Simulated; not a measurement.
# In2Sb: freezing in a mode, part 2 of 2

This session takes In2Sb and sets out to freeze in mode 14 at growing amplitude.

DFT PBEsol, scalar-relativistic, plane waves, PAW. Earlier steps stand in the parts before.

**6. Changing settings: mp_grid.shift [0.5, 0.5, 0.5], n_extra_bands 4**

Contents of input.yaml:

```yaml
crystal:
  lattice:
    - [5.3333334348, 0.0, 0.0]
    - [-2.6666667174, 4.6188022414, 0.0]
    - [0.0, 0.0, 6.3928489808]
  atoms:
    - { symbol: In, position: [0.6910236307, 0.3820472614, 0.25] }
    - { symbol: In, position: [0.3576902974, 0.7153805947, 0.75] }
    - { symbol: In, position: [-0.0049924877, -0.0099849754, 0.5] }
    - { symbol: In, position: [-0.0049924877, -0.0099849754, 0.0] }
    - { symbol: Sb, position: [0.6484062327, 0.2968124654, 0.75] }
    - { symbol: Sb, position: [0.3150728994, 0.6301457987, 0.25] }
basis:
  ecutwfc: 420
kpoints:
  mp_grid: { grid: [12, 12, 8], shift: [0.5, 0.5, 0.5] }
hamiltonian:
  xc: pbesol
scf:
  occupations: { method: gaussian, width: 0.15 }
  n_extra_bands: 4
output:
  forces: true
  eigenvalues: true
  stress: true
```

The run is started by

```
dft run input.yaml --threads 2 --pin off --max-ram 5120MiB --backend cpu --events-out ev --progress --plain --runs-dir out
```

What it wrote:

```text
Warning: crystal.symmetry: narrowed to the stabiliser of the k-point mesh — unitary ops 4 → 2; excluded 2 operations that carry a point of the 12×12×8 mesh (shift [0.5, 0.5, 0.5]) off the mesh (the run samples exactly the mesh kpoints.mp_grid names, as under crystal.symmetry.detect: false, and its converged state has the mesh's symmetry, not the crystal's; ε∞, the Born charges and the force constants of a linear response (`dielectric:` by the response, `phonons.method: dfpt`) are averaged over those of the crystal's operations that the state keeps within a tolerance, where `mesh_tensors`, `unaveraged_element` or `gamma_mean_max_change_ev_ang2` stands beside them; a row that `dielectric.field_direction` solves alone is averaged likewise, with nothing beside; a Γ-centred mesh of equal divisions is mapped onto itself by every operation and keeps the whole group, as does a half-shifted one under kpoints.further_shifts: images)
Warning: RAYON_NUM_THREADS=2 ignored (pool sized by the plan → 2); use --threads N
scf.n_extra_bands = 4 over 41 filled bands (N_el = 82.0): the run solves 45 bands
Engine: dft, x86_64-unknown-linux-gnu
Pseudopotentials: kind: paw
Pseudopotential: In, paw, valence charge 13, recommended cutoff 420 eV (normal), In.paw
Pseudopotential: Sb, paw, valence charge 15, recommended cutoff 420 eV (normal), Sb.paw
Functional definition: PBEsol
  exchange = pbesol_x
  correlation = pbesol_c
Crystal: 6 atoms, lattice volume = 157.479 Å³
Basis set: ecut = 420 eV, 3063 PW (Γ), exchange–correlation on 72×72×90 points (8 copies of the dense FFT grid, shifted against one another)
Bands: 45, of which v1, the nominal top of the filled ones, is band 41 counted from 1 (40 counted from 0)
Symmetry: 2 space group operations
k-points: 288 of 1152 (time reversal used)
Non-local potential: In, projectors of the file, l = 0: 2, l = 1: 2, l = 2: 2, l = 3: 2
Non-local potential: Sb, projectors of the file, l = 0: 2, l = 1: 2, l = 2: 2, l = 3: 2
PAW form: soft (Blöchl's): semilocal exchange-correlation on the pseudo side does not see the compensation charge
PAW frozen core: In, regenerated for the run's functional, and the local potential with it (the file was generated under x = pbe(κ = 0.804, μ = 0.2195149727645171), c = pbe(β = 0.06672455060314922))
PAW frozen core: Sb, regenerated for the run's functional, and the local potential with it (the file was generated under x = pbe(κ = 0.804, μ = 0.2195149727645171), c = pbe(β = 0.06672455060314922))
PAW one-centre angular grid: In, 590 points (default); XC on 64 Gauss nodes
PAW one-centre angular grid: Sb, 590 points (default); XC on 64 Gauss nodes
Initial density: superposition of atomic densities (neutral atoms: chi_scale 0, normalization atom), corrected by the library's trained network
Initial wavefunctions: pseudopotential atomic-orbital guess
Functional: x = pbesol(κ = 0.804, μ = 0.12345679012345678), c = pbesol(β = 0.046)
SCF iter   1: F=—  HF=-34917.429329 eV  |F-HF|=—  |Δ(HF+E_count)|=         —  Δρ=3.21e-3  dr2=1.40e-2  ethr=1.77e-3  ⟨swp⟩=6.3  Hψ=53722  notcnv=0
preconditioner: auto → Kerker (q_TF=auto, 2.447 Å⁻¹)  [metal: Δε(μ)=0.004 eV  Ē_g=12.340 eV  σ=0.150 eV  W_gap=0.01  n_scr=40 (ndim 8)  ℏωp=23.3 eV  f_vac=0.000  D(μ)=2.27/eV (n_scr^D=8)]
SCF iter   2: F=—  HF=-34917.420721 eV  |F-HF|=—  |Δ(HF+E_count)|=   8.61e-3  Δρ=1.52e-3  dr2=3.27e-3  ethr=1.71e-5  ⟨swp⟩=2.0  Hψ=24575  notcnv=0
SCF iter   3: F=—  HF=-34917.419573 eV  |F-HF|=—  |Δ(HF+E_count)|=   1.15e-3  Δρ=3.35e-4  dr2=2.09e-4  ethr=3.99e-6  ⟨swp⟩=2.0  Hψ=24755  notcnv=0
SCF iter   4: F=—  HF=-34917.419519 eV  |F-HF|=—  |Δ(HF+E_count)|=   5.45e-5  Δρ=1.66e-4  dr2=6.30e-5  ethr=2.55e-7  ⟨swp⟩=2.0  Hψ=24780  notcnv=0
SCF iter   5: F=—  HF=-34917.419509 eV  |F-HF|=—  |Δ(HF+E_count)|=   9.66e-6  Δρ=3.02e-5  dr2=2.68e-6  ethr=7.68e-8  ⟨swp⟩=2.0  Hψ=15949  notcnv=0
SCF iter   6: F=—  HF=-34917.419508 eV  |F-HF|=—  |Δ(HF+E_count)|=   4.29e-7  Δρ=7.22e-6  dr2=1.16e-7  ethr=3.27e-9  ⟨swp⟩=3.0  Hψ=25588  notcnv=0
SCF iter   7: F=-34917.419508 eV  HF=-34917.419508 eV  |F-HF|=4.17e-9  |Δ(HF+E_count)|=   1.73e-8  Δρ=1.75e-6  dr2=8.79e-9  ethr=1.22e-10  ⟨swp⟩=5.3  Hψ=52879  notcnv=0
SCF 1 converged in 7 iterations: F = -34917.419508 eV  dr2 = 8.79e-9
SCF converged after 7 iterations
Free energy (F): -34917.419508 eV
Harris-Foulkes:  -34917.419508 eV  (|F-HF|=4.17e-9)
Internal energy: -34917.393827 eV  (E = F + TS)
E sigma→0 (E₀):  -34917.406668 eV
Entropy (-TS):   -0.025681 eV (-4.280 meV/atom)
Fermi energy:    10.620695 eV
--- Per-component energies (eV) ---
  E_band       = -387.260951
  E_kinetic    = 1383.915372
  E_local      = -7275.433666  (includes V_loc(G=0)·N_el)
  E_nonlocal   = 2198.328090
  E_hartree    = 3042.339010
  E_xc         = -1133.209734
  E_vxc        = -597.470725  (∫ρ·V_xc dr)
  E_paw        = -25324.244369  (= ΣΔE_a)
  E_vpaw       = -2181.279533  (= ΣTr[D̂ρ^β])
  E_aug_tail   = 0.000097  (compensation charges beyond the density's cutoff)
  E_ewald      = -7810.695952
  E_core_change = 1.607324  (= ΣΔE_core)
  E_smearing   = -0.025681  (= −TS)
  E_closure    = 0.000000  (closes the sum)
  Σ components = -34917.419508   (vs F -34917.419508, Δ=0.00e0)
--- Forces (eV/Å), atoms counted from 1 ---
  atom   1  In    -0.00377846    -0.80249436     0.00000000
  atom   2  In     0.00985728    -1.87201843    -0.00000000
  atom   3  In     0.00199939     0.24160429     0.02763925
  atom   4  In     0.00199939     0.24160429    -0.02763925
  atom   5  Sb    -0.00623393     1.69449803     0.00000000
  atom   6  Sb    -0.00384244     0.49680088     0.00000000
  max |Σ_I F_I| component: 5.31e-6 eV/Å
--- Stress (GPa, compression-positive) ---
        1.647717       0.005882      -0.000000
        0.005882       3.380871       0.000000
       -0.000000       0.000000       0.066132
  P = ⅓ Tr σ = 1.6982 GPa (16.982 kbar)
--- Band table (eV; the first three rows and the last of 288) ---
  k-point 0: bands = ["-18.2716", "-18.2536", "-18.2493", "-18.2471", "-18.2210", "-18.2163", "-18.2005", "-18.1994", "-18.1972", "-18.1960", "-4.1477", "-4.1212", "-4.1098", "-4.0563", "-4.0499", "-4.0400", "-4.0099", "-3.9843", "-3.9361", "-3.9162", "-3.9113", "-3.8864", "-3.8767", "-3.8292", "-3.8187", "-3.7979", "-3.7950", "-3.7276", "-3.7176", "-3.6741", "-0.6185", "1.5751", "4.9870", "5.9353", "6.0956", "7.6380", "7.9085", "8.7469", "8.8684", "9.0549", "10.0447", "10.2961", "10.5146", "10.9422", "11.3188"]
  k-point 1: bands = ["-18.2716", "-18.2536", "-18.2493", "-18.2471", "-18.2210", "-18.2163", "-18.2005", "-18.1993", "-18.1972", "-18.1959", "-4.1385", "-4.0996", "-4.0931", "-4.0528", "-4.0487", "-4.0364", "-4.0087", "-3.9909", "-3.9542", "-3.9371", "-3.9137", "-3.8707", "-3.8584", "-3.8234", "-3.8152", "-3.8009", "-3.7992", "-3.7347", "-3.7255", "-3.7036", "-0.5135", "1.2817", "5.0709", "5.9232", "6.5310", "7.6947", "8.0322", "8.4411", "8.7961", "9.0117", "9.5602", "10.3051", "10.4200", "11.2076", "11.8875"]
  k-point 2: bands = ["-18.2716", "-18.2536", "-18.2493", "-18.2471", "-18.2210", "-18.2162", "-18.2006", "-18.1992", "-18.1972", "-18.1959", "-4.1235", "-4.0815", "-4.0564", "-4.0544", "-4.0321", "-4.0291", "-4.0083", "-3.9995", "-3.9720", "-3.9583", "-3.9161", "-3.8557", "-3.8440", "-3.8179", "-3.8138", "-3.8026", "-3.7994", "-3.7615", "-3.7457", "-3.7336", "-0.3046", "0.8460", "5.2255", "5.8348", "7.1868", "7.7523", "8.1425", "8.3878", "8.7024", "8.9295", "9.1619", "10.1663", "10.3190", "11.2423", "11.4595"]
  k-point 287: bands = ["-18.2716", "-18.2533", "-18.2494", "-18.2478", "-18.2209", "-18.2161", "-18.2008", "-18.1990", "-18.1972", "-18.1955", "-4.1154", "-4.0607", "-4.0551", "-4.0270", "-3.9990", "-3.9942", "-3.9717", "-3.9574", "-3.9487", "-3.9422", "-3.8991", "-3.8678", "-3.8602", "-3.8468", "-3.8434", "-3.8337", "-3.8217", "-3.8156", "-3.7723", "-3.7573", "0.8446", "1.0763", "3.3762", "3.8133", "5.8872", "6.3233", "7.2698", "7.7176", "9.7139", "10.3022", "11.3929", "11.9353", "12.5458", "12.9363", "13.4096"]
```

It took 3 min on 2 threads of Intel Xeon at 2.50GHz (Skylake/Cascade Lake), shared host; peak memory 1.5 GiB.

```tsv
run	ending	energy change	pressure (GPa)	gap (eV)	force (eV/Å)	cycles	time
step 5	converged	0	1.7	0.00	1.88	7	2.1 min
variant	converged	-1.9 meV/atom	1.7	0.00	1.87	7	3 min
```

Changing the k-point mesh and band count moves the energy by -1.9 meV/atom. Sampling errors of the energy have no fixed sign. The other settings changed steer the path, not the converged energy, so the shift is the mesh's. Cost: 3 min against 2.1 min.

**7. Point x = -0.150 Å**

Contents of input.yaml:

```yaml
crystal:
  lattice:
    - [5.3333334348, 0.0, 0.0]
    - [-2.6666667174, 4.6188022414, 0.0]
    - [0.0, 0.0, 6.3928489808]
  atoms:
    - { symbol: In, position: [0.6504286907, 0.3008573813, 0.25] }
    - { symbol: In, position: [0.3170953573, 0.6341907146, 0.75] }
    - { symbol: In, position: [0.0033283251, 0.0066566503, 0.5] }
    - { symbol: In, position: [0.0033283251, 0.0066566503, 0.0] }
    - { symbol: Sb, position: [0.6788402893, 0.3576805786, 0.75] }
    - { symbol: Sb, position: [0.345506956, 0.691013912, 0.25] }
basis:
  ecutwfc: 420
kpoints:
  mp_grid: { grid: [12, 12, 8] }
hamiltonian:
  xc: pbesol
scf:
  occupations: { method: gaussian, width: 0.15 }
output:
  forces: true
  stress: true
  eigenvalues: true
  write_density: true
  write_potential: true
  elf: true
  volumetric_format: npy
```

The run is started by

```
dft run input.yaml --threads 2 --pin off --max-ram 5120MiB --backend cpu --events-out ev --progress --plain --runs-dir out
```

What it wrote:

```text
Warning: RAYON_NUM_THREADS=2 ignored (pool sized by the plan → 2); use --threads N
[... 7 set-up lines as earlier in the session ...]
Crystal: 6 atoms, lattice volume = 157.479 Å³
Basis set: ecut = 420 eV, 3063 PW (Γ), exchange–correlation on 72×72×90 points (8 copies of the dense FFT grid, shifted against one another)
Bands: 50, of which v1, the nominal top of the filled ones, is band 41 counted from 1 (40 counted from 0)
[... 2 set-up lines as earlier in the session ...]
k-points: 215 of 1152 (time reversal used)
[... 10 set-up lines as earlier in the session ...]
SCF iter   1: F=—  HF=-34917.682968 eV  |F-HF|=—  |Δ(HF+E_count)|=         —  Δρ=2.70e-3  dr2=1.00e-2  ethr=1.77e-3  ⟨swp⟩=7.2  Hψ=42199  notcnv=0
preconditioner: auto → Kerker (q_TF=auto, 2.447 Å⁻¹)  [metal: Δε(μ)=0.012 eV  Ē_g=13.711 eV  σ=0.150 eV  W_gap=0.04  n_scr=40 (ndim 8)  ℏωp=23.3 eV  f_vac=0.000  D(μ)=2.61/eV (n_scr^D=20)]
SCF iter   2: F=—  HF=-34917.671032 eV  |F-HF|=—  |Δ(HF+E_count)|=   1.19e-2  Δρ=1.65e-3  dr2=3.93e-3  ethr=1.22e-5  ⟨swp⟩=2.0  Hψ=18992  notcnv=0
SCF iter   3: F=—  HF=-34917.669699 eV  |F-HF|=—  |Δ(HF+E_count)|=   1.33e-3  Δρ=7.44e-4  dr2=4.55e-4  ethr=4.79e-6  ⟨swp⟩=2.0  Hψ=19058  notcnv=0
SCF iter   4: F=—  HF=-34917.669423 eV  |F-HF|=—  |Δ(HF+E_count)|=   2.77e-4  Δρ=1.66e-4  dr2=4.17e-5  ethr=5.55e-7  ⟨swp⟩=2.0  Hψ=19008  notcnv=0
SCF iter   5: F=—  HF=-34917.669421 eV  |F-HF|=—  |Δ(HF+E_count)|=   1.86e-6  Δρ=6.01e-5  dr2=8.12e-6  ethr=5.09e-8  ⟨swp⟩=2.6  Hψ=17092  notcnv=0
SCF iter   6: F=—  HF=-34917.669418 eV  |F-HF|=—  |Δ(HF+E_count)|=   2.75e-6  Δρ=1.08e-5  dr2=3.17e-7  ethr=9.90e-9  ⟨swp⟩=2.1  Hψ=16872  notcnv=0
SCF iter   7: F=-34917.669418 eV  HF=-34917.669418 eV  |F-HF|=1.60e-8  |Δ(HF+E_count)|=   8.45e-8  Δρ=3.93e-6  dr2=2.35e-8  ethr=1.22e-10  ⟨swp⟩=13.4  Hψ=76382  notcnv=0
SCF 1 converged in 7 iterations: F = -34917.669418 eV  dr2 = 2.35e-8
SCF converged after 7 iterations
Free energy (F): -34917.669418 eV
Harris-Foulkes:  -34917.669418 eV  (|F-HF|=1.60e-8)
Internal energy: -34917.640086 eV  (E = F + TS)
E sigma→0 (E₀):  -34917.654752 eV
Entropy (-TS):   -0.029332 eV (-4.889 meV/atom)
Fermi energy:    10.617689 eV
--- Per-component energies (eV) ---
  E_band       = -385.556323
  E_kinetic    = 1382.885626
  E_local      = -7235.868023  (includes V_loc(G=0)·N_el)
  E_nonlocal   = 2198.229669
  E_hartree    = 3023.696998
  E_xc         = -1132.803587
  E_vxc        = -596.940343  (∫ρ·V_xc dr)
  E_paw        = -25324.232341  (= ΣΔE_a)
  E_vpaw       = -2181.268453  (= ΣTr[D̂ρ^β])
  E_aug_tail   = 0.000097  (compensation charges beyond the density's cutoff)
  E_ewald      = -7831.155848
  E_core_change = 1.607324  (= ΣΔE_core)
  E_smearing   = -0.029332  (= −TS)
  E_closure    = 0.000000  (closes the sum)
  Σ components = -34917.669418   (vs F -34917.669418, Δ=0.00e0)
--- Forces (eV/Å), atoms counted from 1 ---
  atom   1  In    -0.00000000     1.01984381    -0.00000000
  atom   2  In    -0.00000000     0.58207760     0.00000000
  atom   3  In    -0.00000000    -0.15610423    -0.00627859
  atom   4  In     0.00000000    -0.15610423     0.00627859
  atom   5  Sb    -0.00000000    -0.40315295     0.00000000
  atom   6  Sb    -0.00000000    -0.88655580     0.00000000
  max |Σ_I F_I| component: 4.21e-6 eV/Å
--- Stress (GPa, compression-positive) ---
        0.890283       0.000000      -0.000000
        0.000000       1.471577       0.000000
       -0.000000       0.000000      -0.187355
  P = ⅓ Tr σ = 0.7248 GPa (7.248 kbar)
--- Band table (eV; the first three rows and the last of 215) ---
  k-point 0: bands = ["-18.2495", "-18.2405", "-18.2390", "-18.2388", "-18.2091", "-18.2064", "-18.1967", "-18.1954", "-18.1939", "-18.1926", "-4.1156", "-4.0912", "-4.0804", "-4.0181", "-4.0110", "-3.9886", "-3.9523", "-3.9334", "-3.8815", "-3.8785", "-3.8773", "-3.8771", "-3.8700", "-3.8025", "-3.7990", "-3.7868", "-3.7863", "-3.7102", "-3.7074", "-3.6684", "-0.6278", "1.6689", "4.9485", "6.1382", "6.2162", "7.8985", "7.9830", "8.5859", "8.5914", "9.3386", "9.9183", "10.4129", "10.4410", "10.8885", "11.1152", "12.8109", "12.8302", "13.1869", "13.2154", "14.4097"]
  k-point 1: bands = ["-18.2495", "-18.2405", "-18.2390", "-18.2388", "-18.2091", "-18.2064", "-18.1967", "-18.1954", "-18.1939", "-18.1925", "-4.1002", "-4.0854", "-4.0745", "-4.0158", "-4.0089", "-3.9856", "-3.9556", "-3.9378", "-3.9049", "-3.9002", "-3.8792", "-3.8561", "-3.8504", "-3.7994", "-3.7961", "-3.7889", "-3.7883", "-3.7133", "-3.7104", "-3.6842", "-0.5750", "1.5006", "5.0206", "6.1186", "6.4531", "7.9390", "8.0335", "8.6198", "8.6336", "8.8726", "10.1180", "10.2481", "10.3191", "10.6588", "12.0277", "12.1168", "12.1309", "14.0025", "14.0029", "14.0210"]
  k-point 2: bands = ["-18.2495", "-18.2405", "-18.2390", "-18.2388", "-18.2090", "-18.2063", "-18.1968", "-18.1953", "-18.1940", "-18.1924", "-4.0700", "-4.0579", "-4.0564", "-4.0092", "-4.0031", "-3.9811", "-3.9624", "-3.9507", "-3.9292", "-3.9249", "-3.8843", "-3.8384", "-3.8329", "-3.7955", "-3.7941", "-3.7888", "-3.7867", "-3.7298", "-3.7219", "-3.7176", "-0.4169", "1.1015", "5.1852", "6.0398", "7.0804", "8.0506", "8.1822", "8.3994", "8.7388", "8.7509", "9.4290", "10.0623", "10.1180", "11.3564", "11.3690", "11.4785", "13.0090", "13.2119", "15.0601", "15.0626"]
  k-point 214: bands = ["-18.2495", "-18.2404", "-18.2393", "-18.2391", "-18.2090", "-18.2062", "-18.1971", "-18.1950", "-18.1939", "-18.1919", "-4.0360", "-4.0272", "-3.9930", "-3.9641", "-3.9625", "-3.9544", "-3.9318", "-3.9266", "-3.9159", "-3.9133", "-3.8560", "-3.8553", "-3.8510", "-3.8382", "-3.8352", "-3.8235", "-3.8230", "-3.7987", "-3.7610", "-3.7600", "1.0110", "1.0734", "3.7137", "4.1651", "4.7434", "5.1479", "9.3011", "9.5375", "9.7310", "9.7469", "10.8635", "11.1856", "12.0226", "12.1271", "12.8132", "13.0028", "14.0567", "14.3553", "15.0254", "15.2504"]
```

Wall time 2.7 min (2 threads of Intel Xeon at 2.50GHz (Skylake/Cascade Lake), shared host); peak memory 1.3 GiB.

The maps below are laid out on this run's own conventional cell (a, b, c = 6.393, 5.333, 9.238 Å).

Density in a lattice plane of the grid's cell (edges 6.39 and 9.24 Å, at 0.000 of the third edge), which holds In and Sb.

Ten even steps from '0' (0.06 e/Å³) to '9' (20.97 e/Å³):
```
2100000121000001
0000000000000000
0000000000000000
0000000000000000
0000000000001000
0001210000038300
0003630000027200
0001210000000000
0000000000000000
0000000000000000
0000000000000000
0001210000000000
0004940000024200
0001410000025200
0000000000001000
0000000000000000
0000000000000000
0000000000000000
3100000131000001
6300000363000003
```
Columns run along the first of these edges and rows up along the second, over one cell in 16 and 20 even steps from the bottom left corner. Atoms in the plane (fractional): In at (0.25, 0.65), In at (0.75, 0.32), In at (0.50, 0.00), In at (0.00, 0.00), Sb at (0.75, 0.68), Sb at (0.25, 0.35).

ELF in the same plane.

Ten even steps from ' ' (0.00) to '@' (0.55):
```
..--++======++--..--++======++--
++======--======++==============
==----::::::----======++**++====
------======------**%%######%%**
**======++======**@@##++--++##@@
%%==++::  ::++==%%@@**      **@@
##==++      ++==##@@**      **@@
++==++::..::++==++@@##**==**##@@
::--==========--::++%%@@@@@@%%++
..--**%%%%%%**--..::==**##**==::
--##%%##**##%%##----==========--
**@@**--..--**@@**====++==++====
%%@@**      **@@%%==++..  ..++==
##@@**::  ::**@@##==++      ++==
++%%%%##**##%%%%++======::======
--==**##%%##**==----==========--
====----------==================
++++====--====++++++==========++
  ::++======++::  ::++======++::
    ++==++==++      ++======++  
```
Columns run along the first of these edges and rows up along the second, over one cell in 16 and 20 even steps from the bottom left corner. Atoms in the plane (fractional): In at (0.25, 0.65), In at (0.75, 0.32), In at (0.50, 0.00), In at (0.00, 0.00), Sb at (0.75, 0.68), Sb at (0.25, 0.35).

Both are smooth fields of the valence electrons: close to the nuclei they are not physical.

The highest ELF values outside the cores: 0.56 on the Sb–In line, 1.4 Å from Sb; 0.54 beside Sb, off the lines to its neighbours, 1.3 Å from Sb.

**8. Results of the scan**

The scan, with free energies counted from the undisturbed cell:

```tsv
x (Å)	ΔE (meV/cell)	force along the mode (eV/Å)	pressure (GPa)
-0.300	867.8	6.871	3.1
-0.150	188.6	2.633	0.7
0.000	0.0	0.000	0.0
0.225	449.8	-4.418	1.7
```

**9. What came out**

The summary covers parts 1 to 2.

```
                                                                        quantity          value
                                                 harmonic wavenumber of the mode       107 cm⁻¹
                              the same from the force at an amplitude of 0.150 Å       113 cm⁻¹
step 6, run with mp_grid.shift [0.5, 0.5, 0.5], n_extra_bands 4 (against step 5)  -1.9 meV/atom
```

In words: The force at the smallest amplitude gives 113 cm⁻¹ against 107 cm⁻¹ from the phonon run, so the curve is close to a parabola there. No sampled point lies below the undisturbed cell. Spin-orbit coupling is left out for Sb.
